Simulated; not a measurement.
# NaTl: response to strain

NaTl is deformed so: zz strain of -2 %. What stress and forces result, by LAPW, PAW and all-electron datasets made for the crystal?

Method: DFT PBEsol, scalar-relativistic.

**1. Starting point**

Symmetry: Fd-3m, No. 227, cubic system. The conventional cell has a = 7.471 Å, b = 7.471 Å, c = 7.471 Å, α = 90.00°, β = 90.00°, γ = 90.00°. Na (site symmetry -43m) has 4 Na at 3.23 Å and 4 Tl at 3.23 Å in its first shell of neighbours. Tl (site symmetry -43m) has 4 Na at 3.23 Å and 4 Tl at 3.23 Å in its first shell of neighbours.

As a file:

```
Na Tl
1.0
     0.00000    3.73530    3.73530
     3.73530    0.00000    3.73530
     3.73530    3.73530    0.00000
Na Tl
2 2
Direct
  0.50000 0.50000 0.50000
  0.75000 0.75000 0.75000
  0.00000 0.00000 0.00000
  0.25000 0.25000 0.25000
```

Atoms are numbered in the order of the input: Na1, Na2, Tl3, Tl4.

**2. The deformed structure**

Space group Fd-3m before, I4_1/amd after.

**3. LAPW, all electrons**

input.yaml reads:

```yaml
crystal:
  lattice:
    - [0.0, 3.7353, 3.660594]
    - [3.7353, 0.0, 3.660594]
    - [3.7353, 3.7353, 0.0]
  atoms:
    - { symbol: Na, position: [0.5, 0.5, 0.5] }
    - { symbol: Na, position: [0.75, 0.75, 0.75] }
    - { symbol: Tl, position: [0.0, 0.0, 0.0] }
    - { symbol: Tl, position: [0.25, 0.25, 0.25] }
kpoints:
  mp_grid: { grid: [10, 10, 10] }
  band_path:
    path:
      - [0.0, 0.0, 0.0]
      - [0.0, 0.5, 0.5]
      - [0.25, 0.75, 0.5]
      - [0.0, 0.5, 0.0]
      - [0.0, 0.0, 0.0]
      - [0.5, 0.5, 0.0]
      - [0.3801541025, 0.6198458975, 0.0]
      - [-0.3801541025, 0.3801541025, 0.0]
      - [0.0, 0.0, 0.0]
    npoints: 5
scf:
  occupations: { method: fermi_dirac, width: 0.05 }
hamiltonian:
  xc: pbesol
  pseudopotentials: { kind: all_electron, lapw: { basis_error: 0.001 } }
output:
  forces: true
  stress: true
  eigenvalues: true
```

Command:

```bash
> dft run input.yaml --threads 1 --pin off --max-ram 4096MiB --backend cpu --events-out ev --progress --plain --runs-dir out
```

The log of the run:

```text
LAPW: plane waves up to 7.118 Å⁻¹, error target 1.0e-3 eV per atom; small_component_spin mean_spin; Na in spheres of 1.607 Å, 9 of its electrons in bands, Dirac shells []; Tl in spheres of 1.607 Å, 35 of its electrons in bands, Dirac shells []
Engine: dft
Pseudopotentials: kind: all_electron
Pseudopotential: Na, LAPW, valence charge 9, Koelling and Harmon's equation, gaussian nucleus
Pseudopotential: Tl, LAPW, valence charge 35, Koelling and Harmon's equation, gaussian nucleus
Functional definition: PBEsol
  exchange = pbesol_x
  correlation = pbesol_c
Crystal: 4 atoms, lattice volume = 102.149 Å³
Basis set: ecut = 193.0228008619893 eV, 609 PW (Γ), exchange–correlation at level 2
Bands: 53, of which v1, the nominal top of the filled ones, is band 44 counted from 1 (43 counted from 0)
Symmetry: 16 space group operations
Space group: I41/amd (ITA 141), of the structure as read, at distance tolerance 4.7e-5 Å
k-points: 102 of 1000
Non-local potential: Na, projectors of the file, none
Non-local potential: Tl, projectors of the file, none
Initial density: superposition of atomic densities (chi_scale 0.1, normalization cell, long waves kept (reshape's long-wave potential 0.00 eV rms))
Initial wavefunctions: plane waves of lowest kinetic energy (no species holds an atomic orbital)
Functional: x = pbesol(κ = 0.804, μ = 0.12345679012345678), c = pbesol(β = 0.046)
iter 1 solved again at ethr=1.53e-4 eV; its pass at ethr=1.00e-1 eV (dr2=1.34e-1 eV) is discarded
SCF iter   1: F=—  HF=-1110075.313281 eV  |F-HF|=—  |Δ(HF+E_count)|=         —  Δρ=8.20e-3  dr2=1.35e-1  ethr=1.53e-4  ⟨swp⟩=3.0  Hψ=33803  notcnv=0
preconditioner: auto → Kerker (q_TF=auto, 2.661 Å⁻¹)  [metal: Δε(μ)=0.065 eV  Ē_g=13.907 eV  σ=0.050 eV  W_gap=0.31  n_scr=26 (ndim 8)  ℏωp=19.4 eV  f_vac=0.008  D(μ)=1.06/eV (n_scr^D=0)]
SCF iter   2: F=—  HF=-1110075.208100 eV  |F-HF|=—  |Δ(HF+E_count)|=   1.05e-1  Δρ=6.40e-3  dr2=1.32e-1  ethr=1.53e-4  ⟨swp⟩=2.0  Hψ=16778  notcnv=0
SCF iter   3: F=—  HF=-1110075.185763 eV  |F-HF|=—  |Δ(HF+E_count)|=   2.23e-2  Δρ=4.99e-3  dr2=8.44e-2  ethr=1.50e-4  ⟨swp⟩=2.0  Hψ=15973  notcnv=0
SCF iter   4: F=—  HF=-1110075.168703 eV  |F-HF|=—  |Δ(HF+E_count)|=   1.71e-2  Δρ=2.49e-3  dr2=2.46e-2  ethr=9.59e-5  ⟨swp⟩=2.0  Hψ=14835  notcnv=0
SCF iter   5: F=—  HF=-1110075.161620 eV  |F-HF|=—  |Δ(HF+E_count)|=         —  Δρ=9.49e-4  dr2=3.33e-3  ethr=2.80e-5  ⟨swp⟩=2.0  Hψ=16284  notcnv=0
the basis was enlarged: its passes take 54.9 KiB over the memory plan, 1 of 1 planned eigensolver slots
iter 6 solved again at ethr=2.07e-7 eV; its pass at ethr=3.78e-6 eV (dr2=1.82e-4 eV) is discarded
SCF iter   6: F=—  HF=-1110075.160180 eV  |F-HF|=—  |Δ(HF+E_count)|=   1.44e-3  Δρ=3.50e-4  dr2=1.82e-4  ethr=2.07e-7  ⟨swp⟩=2.0  Hψ=27021  notcnv=0
SCF iter   7: F=—  HF=-1110075.160166 eV  |F-HF|=—  |Δ(HF+E_count)|=   1.46e-5  Δρ=2.09e-4  dr2=5.91e-5  ethr=2.07e-7  ⟨swp⟩=2.0  Hψ=15950  notcnv=0
SCF iter   8: F=—  HF=-1110075.160174 eV  |F-HF|=—  |Δ(HF+E_count)|=   8.44e-6  Δρ=7.07e-5  dr2=8.61e-6  ethr=6.72e-8  ⟨swp⟩=2.0  Hψ=15950  notcnv=0
SCF iter   9: F=—  HF=-1110075.160171 eV  |F-HF|=—  |Δ(HF+E_count)|=   2.89e-6  Δρ=1.68e-5  dr2=4.10e-7  ethr=9.79e-9  ⟨swp⟩=2.0  Hψ=15950  notcnv=0
SCF iter  10: F=-1110075.160171 eV  HF=-1110075.160171 eV  |F-HF|=6.98e-10  |Δ(HF+E_count)|=   4.61e-8  Δρ=6.60e-6  dr2=6.73e-8  ethr=4.66e-10  ⟨swp⟩=2.1  Hψ=15967  notcnv=0
SCF 1 converged in 10 iterations: F = -1110075.160171 eV  dr2 = 6.73e-8
NSCF: frozen V_eff on 41 k-points
SCF converged after 10 iterations
Free energy (F): -1110075.160171 eV
Harris-Foulkes:  -1110075.160171 eV  (|F-HF|=6.98e-10)
Internal energy: -1110075.151170 eV  (E = F + TS)
E sigma→0 (E₀):  -1110075.155671 eV
Entropy (-TS):   -0.009001 eV (-2.250 meV/atom)
Fermi energy:    10.655919 eV
--- Per-component energies (eV) ---
  E_band       = -4298.553208
  E_kinetic    = 1273447.652699
  E_xc         = -21176.345903
  E_electrostatic = -2362346.457966  (all electrons and nuclei)
  E_smearing   = -0.009001  (= −TS)
  E_closure    = 0.000000  (closes the sum)
  E_atoms      = -1110066.611724  (free atoms, spherical and without spin; not in F)
  Σ components = -1110075.160171   (vs F -1110075.160171, Δ=0.00e0)
  Basis errors (estimates in eV, not in F): energy 1.5e-4 per atom: plane waves 1.2e-4 (6.2e-5 summed), levels above the bands 1.0e-55, relativity 2.1e-8, radial functions 2.6e-5, core shells 4.6e-8; eigenvalues (radial functions only) 1.2e-6; not estimated: angular momenta, meshes, grids; target (lapw.basis_error) 1.0e-3; muffin-tin radii Na 1.607 Å, Tl 1.607 Å
--- Forces (eV/Å), atoms counted from 1 ---
  atom   1  Na     0.00000000     0.00000000     0.00000000
  atom   2  Na    -0.00000000     0.00000000     0.00000000
  atom   3  Tl     0.00000000    -0.00000000     0.00000000
  atom   4  Tl     0.00000000    -0.00000000     0.00000000
  max |Σ_I F_I| component: 6.94e-18 eV/Å
--- Stress (GPa, compression-positive) ---
        0.544903       0.000000       0.000000
        0.000000       0.544903       0.000000
        0.000000       0.000000       0.686221
  P = ⅓ Tr σ = 0.5920 GPa (5.920 kbar)
--- Band table (eV; the first three rows and the last of 102) ---
  k-point 0: bands = ["-116.2972", "-116.2968", "-99.6308", "-99.6308", "-99.6307", "-99.6307", "-99.6307", "-99.6307", "-99.6305", "-99.6305", "-99.6303", "-99.6303", "-99.6303", "-99.6303", "-99.6302", "-99.6302", "-61.4688", "-61.4688", "-61.4688", "-61.4625", "-61.4621", "-61.4621", "-42.1430", "-42.1330", "-14.2549", "-14.2549", "-14.2514", "-14.2121", "-14.2121", "-14.2111", "-1.2288", "-1.2176", "-1.2176", "-1.1904", "-1.1846", "-0.8104", "-0.8104", "-0.7976", "-0.7444", "-0.7359", "1.5864", "7.9081", "11.4585", "11.4585", "11.5105", "12.2880", "12.3622", "12.3622", "12.9217", "15.3821", "15.3821", "15.7044", "16.4641"]
  k-point 1: bands = ["-116.2972", "-116.2968", "-99.6308", "-99.6308", "-99.6307", "-99.6307", "-99.6307", "-99.6307", "-99.6305", "-99.6305", "-99.6303", "-99.6303", "-99.6303", "-99.6303", "-99.6302", "-99.6302", "-61.4689", "-61.4688", "-61.4687", "-61.4625", "-61.4622", "-61.4621", "-42.1428", "-42.1332", "-14.2555", "-14.2550", "-14.2519", "-14.2120", "-14.2115", "-14.2108", "-1.2403", "-1.2336", "-1.2205", "-1.1694", "-1.1657", "-0.8183", "-0.8174", "-0.8057", "-0.7360", "-0.7312", "1.6671", "7.6367", "10.8881", "11.1983", "11.2382", "12.4932", "12.6230", "12.6478", "13.8610", "15.0948", "15.1969", "15.4623", "17.0110"]
  k-point 2: bands = ["-116.2972", "-116.2968", "-99.6308", "-99.6308", "-99.6307", "-99.6307", "-99.6307", "-99.6307", "-99.6305", "-99.6305", "-99.6303", "-99.6303", "-99.6303", "-99.6303", "-99.6302", "-99.6302", "-61.4690", "-61.4689", "-61.4685", "-61.4626", "-61.4622", "-61.4620", "-42.1423", "-42.1337", "-14.2568", "-14.2555", "-14.2529", "-14.2123", "-14.2102", "-14.2095", "-1.2573", "-1.2499", "-1.2205", "-1.1411", "-1.1382", "-0.8351", "-0.8301", "-0.8213", "-0.7232", "-0.7224", "1.9035", "6.9456", "10.1754", "10.8005", "10.8588", "13.0003", "13.0037", "13.1786", "14.6572", "14.9472", "15.0385", "15.9073", "18.0475"]
  k-point 101: bands = ["-116.2970", "-116.2970", "-99.6308", "-99.6308", "-99.6307", "-99.6307", "-99.6307", "-99.6307", "-99.6305", "-99.6305", "-99.6303", "-99.6303", "-99.6303", "-99.6303", "-99.6302", "-99.6302", "-61.4696", "-61.4696", "-61.4657", "-61.4657", "-61.4613", "-61.4613", "-42.1380", "-42.1380", "-14.2652", "-14.2652", "-14.2323", "-14.2323", "-14.2023", "-14.2023", "-1.2709", "-1.2709", "-1.1775", "-1.1775", "-0.9584", "-0.9584", "-0.8698", "-0.8698", "-0.6944", "-0.6944", "4.0422", "4.0422", "8.9180", "8.9180", "10.4390", "10.4390", "16.8403", "16.8403", "17.5376", "17.5376", "17.8977", "17.8977", "18.6353"]
```

Wall time 80 s (1 thread of AMD EPYC 7R43 (Zen 3), shared host); peak memory 0.96 GiB.

Read from it: pressure 0.59 GPa; no gap.

**4. Frozen-core PAW**

input.yaml reads:

```yaml
crystal:
  lattice:
    - [0.0, 3.7353, 3.660594]
    - [3.7353, 0.0, 3.660594]
    - [3.7353, 3.7353, 0.0]
  atoms:
    - { symbol: Na, position: [0.5, 0.5, 0.5] }
    - { symbol: Na, position: [0.75, 0.75, 0.75] }
    - { symbol: Tl, position: [0.0, 0.0, 0.0] }
    - { symbol: Tl, position: [0.25, 0.25, 0.25] }
kpoints:
  mp_grid: { grid: [10, 10, 10] }
scf:
  occupations: { method: fermi_dirac, width: 0.05 }
hamiltonian:
  xc: pbesol
  pseudopotentials: { kind: paw }
output:
  forces: true
  stress: true
  eigenvalues: true
  efg: { contact_densities: true }
```

Command:

```bash
> dft run input.yaml --threads 1 --pin off --max-ram 4096MiB --backend cpu --events-out ev --progress --plain --runs-dir out
```

The log of the run:

```text
Tl: output.efg is read without spin–orbit coupling, which moves field gradients at and beside such atoms by some per cent and up to a factor of two; PAW files take it under magnetization.noncollinear and magnetization.spin_orbit
[... 1 set-up line as earlier in the session ...]
Pseudopotentials: kind: paw
Pseudopotential: Na, paw, valence charge 9, recommended cutoff 420 eV (normal)
Pseudopotential: Tl, paw, valence charge 13, recommended cutoff 420 eV (normal)
[... 3 set-up lines as earlier in the session ...]
Crystal: 4 atoms, lattice volume = 102.149 Å³
Basis set: ecut = 420 eV, 1981 PW (Γ), exchange–correlation on 72×72×72 points (8 copies of the dense FFT grid, shifted against one another)
Bands: 27, of which v1, the nominal top of the filled ones, is band 22 counted from 1 (21 counted from 0)
[... 2 set-up lines as earlier in the session ...]
k-points: 102 of 1000
Non-local potential: Na, projectors of the file, l = 0: 3, l = 1: 2, l = 2: 1
Non-local potential: Tl, projectors of the file, l = 0: 2, l = 1: 2, l = 2: 2, l = 3: 1
PAW form: soft (Blöchl's): semilocal exchange-correlation on the pseudo side does not see the compensation charge
PAW frozen core: Na, regenerated for the run's functional, and the local potential with it (the file was generated under x = pbe(κ = 0.804, μ = 0.2195149727645171), c = pbe(β = 0.06672455060314922))
PAW frozen core: Tl, regenerated for the run's functional, and the local potential with it (the file was generated under x = pbe(κ = 0.804, μ = 0.2195149727645171), c = pbe(β = 0.06672455060314922))
PAW one-centre angular grid: Na, 110 points (default); XC on 64 Gauss nodes
PAW one-centre angular grid: Tl, 590 points (default); XC on 64 Gauss nodes
Initial density: superposition of atomic densities (neutral atoms: chi_scale 0, normalization atom), corrected by the library's trained network
Initial wavefunctions: pseudopotential atomic-orbital guess
[... 1 set-up line as earlier in the session ...]
SCF iter   1: F=—  HF=-25543.625503 eV  |F-HF|=—  |Δ(HF+E_count)|=         —  Δρ=2.62e-3  dr2=5.38e-3  ethr=1.77e-3  ⟨swp⟩=6.3  Hψ=11638  notcnv=0
preconditioner: auto → Kerker (q_TF=auto, 2.371 Å⁻¹)  [metal: Δε(μ)=0.057 eV  Ē_g=12.328 eV  σ=0.050 eV  W_gap=0.27  n_scr=14 (ndim 8)  ℏωp=19.4 eV  f_vac=0.000  D(μ)=1.02/eV (n_scr^D=0)]
SCF iter   2: F=—  HF=-25543.619240 eV  |F-HF|=—  |Δ(HF+E_count)|=   6.26e-3  Δρ=8.61e-4  dr2=9.67e-4  ethr=1.22e-5  ⟨swp⟩=2.1  Hψ=5399  notcnv=0
SCF iter   3: F=—  HF=-25543.618997 eV  |F-HF|=—  |Δ(HF+E_count)|=   2.43e-4  Δρ=2.72e-4  dr2=1.67e-4  ethr=2.20e-6  ⟨swp⟩=2.8  Hψ=5691  notcnv=0
SCF iter   4: F=—  HF=-25543.618972 eV  |F-HF|=—  |Δ(HF+E_count)|=   2.53e-5  Δρ=8.86e-5  dr2=1.07e-5  ethr=3.79e-7  ⟨swp⟩=2.0  Hψ=4175  notcnv=0
SCF iter   5: F=—  HF=-25543.618985 eV  |F-HF|=—  |Δ(HF+E_count)|=   1.34e-5  Δρ=4.43e-5  dr2=3.25e-6  ethr=2.44e-8  ⟨swp⟩=2.0  Hψ=4709  notcnv=0
SCF iter   6: F=—  HF=-25543.618984 eV  |F-HF|=—  |Δ(HF+E_count)|=   1.23e-6  Δρ=2.72e-5  dr2=5.81e-7  ethr=7.38e-9  ⟨swp⟩=2.2  Hψ=3593  notcnv=0
SCF iter   7: F=-25543.618984 eV  HF=-25543.618984 eV  |F-HF|=2.33e-10  |Δ(HF+E_count)|=   1.93e-7  Δρ=4.17e-6  dr2=1.46e-8  ethr=2.27e-10  ⟨swp⟩=3.3  Hψ=12326  notcnv=0
SCF 1 converged in 7 iterations: F = -25543.618984 eV  dr2 = 1.46e-8
SCF converged after 7 iterations
Free energy (F): -25543.618984 eV
Harris-Foulkes:  -25543.618984 eV  (|F-HF|=2.33e-10)
Internal energy: -25543.609973 eV  (E = F + TS)
E sigma→0 (E₀):  -25543.614479 eV
Entropy (-TS):   -0.009011 eV (-2.253 meV/atom)
Fermi energy:    7.834903 eV
--- Per-component energies (eV) ---
  E_band       = -429.905718
  E_kinetic    = 911.151382
  E_local      = -4350.001774  (includes V_loc(G=0)·N_el)
  E_nonlocal   = 869.273851
  E_hartree    = 1575.958364
  E_xc         = -534.194374
  E_vxc        = -383.919222  (∫ρ·V_xc dr)
  E_paw        = -20543.708043  (= ΣΔE_a)
  E_vpaw       = -628.322602  (= ΣTr[D̂ρ^β])
  E_aug_tail   = 0.000040  (compensation charges beyond the density's cutoff)
  E_ewald      = -3472.275336
  E_core_change = 0.185918  (= ΣΔE_core)
  E_smearing   = -0.009011  (= −TS)
  E_closure    = -0.000000  (closes the sum)
  Σ components = -25543.618984   (vs F -25543.618984, Δ=0.00e0)
--- Forces (eV/Å), atoms counted from 1 ---
  atom   1  Na    -0.00000000    -0.00000000     0.00000000
  atom   2  Na    -0.00000000     0.00000000     0.00000000
  atom   3  Tl    -0.00000000    -0.00000000     0.00000000
  atom   4  Tl     0.00000000     0.00000000     0.00000000
  max |Σ_I F_I| component: 2.08e-17 eV/Å
--- Stress (GPa, compression-positive) ---
        0.545803       0.000000       0.000000
        0.000000       0.545803       0.000000
        0.000000       0.000000       0.687006
  P = ⅓ Tr σ = 0.5929 GPa (5.929 kbar)
--- PAW observables at the nuclei: V_zz in 10²¹ V/m², potentials from the cell's mean, atoms counted from 1 ---
  atom   1  Na V_zz =    -0.043885   η = 0.0000   by run symmetry: allowed
            electrostatic potential = -980.297183 V   contact ρ = 5877.657129 e/Å³
  atom   2  Na V_zz =    -0.043885   η = 0.0000   by run symmetry: allowed
            electrostatic potential = -980.297183 V   contact ρ = 5877.657129 e/Å³
  atom   3  Tl V_zz =    -0.685939   η = 0.0000   by run symmetry: allowed
            electrostatic potential = -17130.479766 V   contact ρ = 15264421.621236 e/Å³
  atom   4  Tl V_zz =    -0.685939   η = 0.0000   by run symmetry: allowed
            electrostatic potential = -17130.479766 V   contact ρ = 15264421.621236 e/Å³
--- Band table (eV; the first three rows and the last of 102) ---
  k-point 0: bands = ["-44.9367", "-44.9268", "-17.0462", "-17.0462", "-17.0427", "-17.0032", "-17.0032", "-17.0022", "-4.0557", "-4.0445", "-4.0445", "-4.0173", "-4.0115", "-3.6378", "-3.6378", "-3.6249", "-3.5718", "-3.5634", "-1.2347", "5.0852", "8.6378", "8.6378", "8.6898", "9.4672", "9.5413", "9.5413", "10.0999"]
  k-point 1: bands = ["-44.9365", "-44.9269", "-17.0467", "-17.0463", "-17.0431", "-17.0031", "-17.0026", "-17.0018", "-4.0671", "-4.0604", "-4.0475", "-3.9963", "-3.9927", "-3.6456", "-3.6447", "-3.6330", "-3.5635", "-3.5587", "-1.1540", "4.8139", "8.0672", "8.3776", "8.4175", "9.6719", "9.8020", "9.8269", "11.0396"]
  k-point 2: bands = ["-44.9360", "-44.9274", "-17.0481", "-17.0468", "-17.0441", "-17.0034", "-17.0013", "-17.0006", "-4.0841", "-4.0767", "-4.0474", "-3.9681", "-3.9652", "-3.6624", "-3.6574", "-3.6486", "-3.5507", "-3.5499", "-0.9177", "4.1233", "7.3542", "7.9798", "8.0381", "10.1794", "10.1827", "10.3571", "11.8361"]
  k-point 101: bands = ["-44.9317", "-44.9317", "-17.0565", "-17.0565", "-17.0234", "-17.0234", "-16.9933", "-16.9933", "-4.0978", "-4.0978", "-4.0044", "-4.0044", "-3.7856", "-3.7856", "-3.6971", "-3.6971", "-3.5219", "-3.5219", "1.2205", "1.2205", "6.0975", "6.0975", "7.6179", "7.6179", "14.0193", "14.0193", "14.7154"]
```

Wall time 11 s (1 thread of AMD EPYC 7R43 (Zen 3), shared host); peak memory 0.58 GiB.

Read from it: pressure 0.59 GPa; no gap; Vzz Na1 -0.04 (η = 0.00), Tl3 -0.69 (η = 0.00) (10²¹ V/m²).

[end of part 1 of 2]
